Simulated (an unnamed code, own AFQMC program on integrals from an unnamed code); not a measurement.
# Ge₂H₂ (triplet): AFQMC on the coupled-cluster ladder at angle Ge2–Ge1–H3 = 87.3°, cc-pVDZ

How near does AFQMC come to the top of the ladder for Ge₂H₂ (triplet)?

Program: unnamed code, Gaussian basis, and an in-house AFQMC program on its integrals; all values are calculated. Level of theory: cc-pVDZ, frozen cores. These are calculated values, not measurements.

Plan: PBE (unrestricted); r2SCAN (unrestricted); PBE0 (unrestricted); B3LYP (unrestricted); wB97M-V (unrestricted); B2PLYP (unrestricted); CCSD(T) on UHF; CCSDT(Q) on UHF; Phaseless AFQMC, CISD trial on UHF.

2 further runs of the same task are left out: 2 that didn't finish.

## (1) What is computed

The geometry derives from a PBE0/def2-TZVP stationary point (not a proven minimum). One angle is set to the value named; bond lengths are kept. No spin-orbit coupling is included. The filled d shell of Ge may be among the frozen orbitals whatever the setting's name suggests; the logs give the count.

4 atoms, charge 0, spin multiplicity 3.

Atoms are counted from 1 here; the program's logs count them from 0.

Bond lengths: Ge1–Ge2 2.407 Å, Ge1–H3 1.581 Å, Ge2–H4 1.581 Å. Angles: Ge2–Ge1–H3 87.3°, Ge1–Ge2–H4 103.7°.

Geometry (Å):

```xyz
4

Ge    0.00000   -0.23374    1.18354
Ge    0.00000    0.23198   -1.17764
H     0.00000    1.33020    1.41610
H     0.00000   -1.20310   -1.84136
```

## (2) PBE (unrestricted)

The input, in.yaml:

```yaml
crystal:
  periodic: [false, false, false]
  atoms:
    - {symbol: Ge, position_ang: [0.000000, -0.233743, 1.183537]}
    - {symbol: Ge, position_ang: [0.000000, 0.231980, -1.177636]}
    - {symbol: H, position_ang: [0.000000, 1.330195, 1.416095]}
    - {symbol: H, position_ang: [0.000000, -1.203103, -1.841357]}
basis:
  gaussian: {orbitals: cc-pVDZ}
magnetization: {spin_polarized: true, initial_magnetization: 2}
hamiltonian: {xc: {name: PBE}}
output: {orbitals: {seedname: orbitals}}
```

Run with:

```sh
$ dft run in.yaml --threads 1 --pin off --events-out ev --progress --plain --max-ram 1382MiB
```

Log:

```text
Functional definition: PBE
  name "PBE"
  cite "Perdew, Burke & Ernzerhof, Phys. Rev. Lett. 77, 3865 (1996) doi:10.1103/PhysRevLett.77.3865"
  parent pbe
  parameter kappa = 0.804
  parameter beta = 0.06672455060314922
  exchange = pbe_x(kappa = kappa, mu = beta*pi^2/3)
  correlation = pbe_c(beta = beta)
742 factors; integrals over basis functions are off by at most 1.2e-3 eV
mean field evaluation 1: about -113047.3481 eV, gradient 9.5e0 eV
mean field evaluation 2: about -113047.6964 eV, gradient 6.4e0 eV
mean field evaluation 4: about -113048.0762 eV, gradient 6.6e-1 eV
mean field evaluation 8: about -113048.0745 eV, gradient 1.7e-2 eV
mean field evaluation 16: about -113048.0745 eV, gradient 1.5e-5 eV
mean field -113048.07446924 eV, -4154.4401100077 hartree, gradient 1.5e-5 eV, S^2 2.003297; 0 other end points of the search recorded, 0 dependent functions left out
reference -113048.07450083 eV, -4154.4401111686 hartree; 34, 32 occupied and 30, 32 virtual orbitals, 742 factors
Total energy: -113048.07450083 eV, -4154.4401111686 hartree
```

It took 2.2 s on 1 thread of Arm Neoverse V2, shared host.

From the report: ⟨S²⟩ of the determinant 2.003 (pure triplet: 2.00).

## (3) r2SCAN (unrestricted)

Changes to in.yaml since step 2:

```diff
@@ -10,3 +10,2 @@
 magnetization: {spin_polarized: true, initial_magnetization: 2}
-hamiltonian: {xc: {name: PBE}}
-output: {orbitals: {seedname: orbitals}}
+hamiltonian: {xc: {name: r2SCAN}}
```

The command is unchanged.

Log:

```text
Functional definition: r2SCAN
  name "r2SCAN"
  cite "Furness, Kaplan, Ning, Perdew & Sun, J. Phys. Chem. Lett. 11, 8208 (2020) doi:10.1021/acs.jpclett.0c02405"
  cite "Furness, Kaplan, Ning, Perdew & Sun, J. Phys. Chem. Lett. 11, 9248 (2020) doi:10.1021/acs.jpclett.0c03077"
  parent r2scan
  parameter k0 = 0.174
  parameter k1 = 0.065
  parameter a1 = 4.9479
  exchange = r2scan_x(k0 = k0, k1 = k1, a1 = a1)
  correlation = r2scan_c
742 factors; integrals over basis functions are off by at most 1.2e-3 eV
mean field evaluation 1: about -113064.0361 eV, gradient 7.8e0 eV
mean field evaluation 2: about -113064.3578 eV, gradient 4.5e0 eV
mean field evaluation 4: about -113064.5370 eV, gradient 6.5e-1 eV
mean field evaluation 8: about -113064.5410 eV, gradient 1.5e-2 eV
mean field evaluation 16: about -113064.5410 eV, gradient 3.5e-5 eV
mean field -113064.54101784 eV, -4155.0452445072 hartree, gradient 3.5e-5 eV, S^2 2.009676; 0 other end points of the search recorded, 0 dependent functions left out
reference -113064.54102837 eV, -4155.0452448941 hartree; 34, 32 occupied and 30, 32 virtual orbitals, 742 factors
Total energy: -113064.54102837 eV, -4155.0452448941 hartree
```

It took 5.5 s on 1 thread of Arm Neoverse V2, shared host.

From the report: ⟨S²⟩ of the determinant 2.010 (pure triplet: 2.00).

## (4) PBE0 (unrestricted)

Changes to in.yaml since step 3:

```diff
@@ -10,2 +10,3 @@
 magnetization: {spin_polarized: true, initial_magnetization: 2}
-hamiltonian: {xc: {name: r2SCAN}}
+hamiltonian: {xc: {name: PBE0}}
+output: {orbitals: {seedname: orbitals}}
```

Launched as before.

Log:

```text
Functional definition: PBE0
  name "PBE0"
  cite "Adamo & Barone, J. Chem. Phys. 110, 6158 (1999) doi:10.1063/1.478522"
  cite "Perdew, Burke & Ernzerhof, Phys. Rev. Lett. 77, 3865 (1996) doi:10.1103/PhysRevLett.77.3865"
  parent pbe
  parameter a = 0.25
  parameter kappa = 0.804
  parameter beta = 0.06672455060314922
  exchange = (1 - a)*pbe_x(kappa = kappa, mu = beta*pi^2/3) + a*exact_x
  correlation = pbe_c(beta = beta)
742 factors; integrals over basis functions are off by at most 1.2e-3 eV
mean field evaluation 1: about -113050.5335 eV, gradient 6.5e0 eV
mean field evaluation 2: about -113050.8347 eV, gradient 2.7e0 eV
mean field evaluation 4: about -113050.9028 eV, gradient 3.9e-1 eV
mean field evaluation 8: about -113050.9155 eV, gradient 5.2e-2 eV
mean field evaluation 16: about -113050.9155 eV, gradient 3.5e-4 eV
mean field -113050.91550442 eV, -4154.5445161245 hartree, gradient 2.1e-5 eV, S^2 2.007903; 0 other end points of the search recorded, 0 dependent functions left out
reference -113050.91552820 eV, -4154.5445169988 hartree; 34, 32 occupied and 30, 32 virtual orbitals, 742 factors
Total energy: -113050.91552820 eV, -4154.5445169988 hartree
```

Run time: 3.5 s. Hardware: 1 thread of Arm Neoverse V2, shared host.

From the report: ⟨S²⟩ of the determinant 2.008 (pure triplet: 2.00).

## (5) B3LYP (unrestricted)

Changes to in.yaml since step 4:

```diff
@@ -10,3 +10,2 @@
 magnetization: {spin_polarized: true, initial_magnetization: 2}
-hamiltonian: {xc: {name: PBE0}}
-output: {orbitals: {seedname: orbitals}}
+hamiltonian: {xc: {name: B3LYP}}
```

Same command.

Log:

```text
Functional definition: B3LYP
  name "B3LYP"
  cite "Stephens, Devlin, Chabalowski & Frisch, J. Phys. Chem. 98, 11623 (1994) doi:10.1021/j100096a001"
  cite "Becke, Phys. Rev. A 38, 3098 (1988) doi:10.1103/PhysRevA.38.3098"
  cite "Lee, Yang & Parr, Phys. Rev. B 37, 785 (1988) doi:10.1103/PhysRevB.37.785"
  cite "Vosko, Wilk & Nusair, Can. J. Phys. 58, 1200 (1980) doi:10.1139/p80-159"
  parameter a0 = 0.2
  parameter ax = 0.72
  parameter ac = 0.81
  exchange = (1 - a0 - ax)*slater_x + ax*b88_x + a0*exact_x
  correlation = (1 - ac)*vwn_rpa_c + ac*lyp_c
742 factors; integrals over basis functions are off by at most 1.2e-3 eV
mean field evaluation 1: about -113067.3677 eV, gradient 7.4e0 eV
mean field evaluation 2: about -113067.7265 eV, gradient 3.4e0 eV
mean field evaluation 4: about -113067.8337 eV, gradient 4.3e-1 eV
mean field evaluation 8: about -113067.8427 eV, gradient 5.9e-2 eV
mean field evaluation 16: about -113067.8427 eV, gradient 1.0e-4 eV
mean field -113067.84269824 eV, -4155.1665790237 hartree, gradient 1.0e-5 eV, S^2 2.004833; 0 other end points of the search recorded, 0 dependent functions left out
reference -113067.84290775 eV, -4155.1665867234 hartree; 34, 32 occupied and 30, 32 virtual orbitals, 742 factors
Total energy: -113067.84290775 eV, -4155.1665867234 hartree
```

Run time: 3.2 s. Hardware: 1 thread of Arm Neoverse V2, shared host.

From the report: ⟨S²⟩ of the determinant 2.005 (pure triplet: 2.00).

## (6) wB97M-V (unrestricted)

Changes to in.yaml since step 5:

```diff
@@ -10,2 +10,3 @@
 magnetization: {spin_polarized: true, initial_magnetization: 2}
-hamiltonian: {xc: {name: B3LYP}}
+hamiltonian: {xc: {name: wB97M-V}}
+output: {orbitals: {seedname: orbitals}}
```

Launched as before.

Log:

```text
Functional definition: wB97M-V
  name "wB97M-V"
  cite "Mardirossian & Head-Gordon, J. Chem. Phys. 144, 214110 (2016) doi:10.1063/1.4952647"
  cite "Becke, J. Chem. Phys. 107, 8554 (1997) doi:10.1063/1.475007"
  cite "Vydrov & Van Voorhis, J. Chem. Phys. 133, 244103 (2010) doi:10.1063/1.3521275"
  # Of w^i u^j: cxij and so on, Table III.
  parameter omega = 0.3/bohr
  parameter cx = 0.15
  parameter cx01 = 1.007
  parameter cx10 = 0.259
  parameter css00 = 0.443
  parameter css04 = -1.437
  parameter css10 = -4.535
  parameter css20 = -3.390
  parameter css43 = 4.278
  parameter cos00 = 1.000
  parameter cos10 = 1.358
  parameter cos20 = 2.924
  parameter cos21 = -8.812
  parameter cos60 = -1.390
  parameter cos61 = 9.142
  parameter b = 6.0
  parameter c = 0.01
  gx(w, u) = 1 - cx + cx01*u + cx10*w
  gss(w, u) = css00 + css04*u^4 + css10*w + css20*w^2 + css43*w^4*u^3
  gos(w, u) = cos00 + cos10*w + (cos20 + cos21*u)*w^2 + (cos60 + cos61*u)*w^6
  exchange = spin_sum(e_x_unif_sr(omega)*gx(b97_w, b97_u_x)) + cx*exact_x_sr(omega) + exact_x_lr(omega)
  correlation = spin_sum(e_c_pw_mod_same_spin*gss(b97_w, b97_u_same))
      + integral(e_c_pw_mod_opposite_spin*gos(b97_w_opposite, b97_u_opposite)) + vv10(b, c)
742 factors; integrals over basis functions are off by at most 1.2e-3 eV
200 factors; integrals over basis functions are off by at most 4.4e-6 eV
mean field evaluation 1: about -113058.3305 eV, gradient 5.6e0 eV
mean field evaluation 2: about -113058.6198 eV, gradient 1.6e0 eV
mean field evaluation 4: about -113058.6452 eV, gradient 5.6e-1 eV
mean field evaluation 8: about -113058.6610 eV, gradient 4.9e-2 eV
mean field evaluation 16: about -113058.6613 eV, gradient 1.4e-3 eV
mean field -113058.66133922 eV, -4154.8291703033 hartree, gradient 5.1e-5 eV, S^2 2.010767; 2 other end points of the search recorded, 0 dependent functions left out
reference -113058.66137235 eV, -4154.8291715206 hartree; 34, 32 occupied and 30, 32 virtual orbitals, 742 factors
Total energy: -113058.66137235 eV, -4154.8291715206 hartree
```

It took 16 s on 1 thread of Arm Neoverse V2, shared host; peak memory 0.31 GiB.

From the report: ⟨S²⟩ of the determinant 2.011 (pure triplet: 2.00).

## (7) B2PLYP (unrestricted)

Changes to in.yaml since step 6:

```diff
@@ -10,3 +10,3 @@
 magnetization: {spin_polarized: true, initial_magnetization: 2}
-hamiltonian: {xc: {name: wB97M-V}}
-output: {orbitals: {seedname: orbitals}}
+hamiltonian: {xc: {name: B2PLYP}}
+correlation: {electrons: outside_noble_gas}
```

Launched as before.

Log:

```text
Functional definition: B2PLYP
  name "B2PLYP"
  cite "Grimme, J. Chem. Phys. 124, 034108 (2006) doi:10.1063/1.2148954"
  cite "Becke, Phys. Rev. A 38, 3098 (1988) doi:10.1103/PhysRevA.38.3098"
  cite "Lee, Yang & Parr, Phys. Rev. B 37, 785 (1988) doi:10.1103/PhysRevB.37.785"
  parameter a = 0.53
  parameter c = 0.27
  exchange = (1 - a)*b88_x + a*exact_x
  correlation = (1 - c)*lyp_c + c*(mp2_os + mp2_ss)
742 factors; integrals over basis functions are off by at most 1.2e-3 eV
mean field evaluation 1: about -113040.5933 eV, gradient 5.2e0 eV
mean field evaluation 2: about -113040.5925 eV, gradient 5.2e0 eV
mean field evaluation 4: about -113040.9005 eV, gradient 4.5e-1 eV
mean field evaluation 8: about -113040.9055 eV, gradient 3.4e-2 eV
mean field evaluation 16: about -113040.9056 eV, gradient 2.3e-4 eV
mean field -113040.90560383 eV, -4154.1766590629 hartree, gradient 5.4e-6 eV, S^2 2.014496; 2 other end points of the search recorded, 0 dependent functions left out
28 core orbitals not correlated: weight in the atoms' cores, before any rotation towards them, 0.999 or more for the frozen orbitals, at most 0.001 for the correlated occupied ones
reference -113040.90573774 eV, -4154.1766639840 hartree; 6, 4 occupied and 30, 32 virtual orbitals, 742 factors
second order -5.18508941 eV of doubles, -0.00000000 eV of singles
Total energy: -113042.30571188 eV, -4154.2281120848 hartree
```

Run time: 4 s. Hardware: 1 thread of Arm Neoverse V2, shared host.

From the report: ⟨S²⟩ of the determinant 2.014 (pure triplet: 2.00).

(Continued in part 2 of 2.)
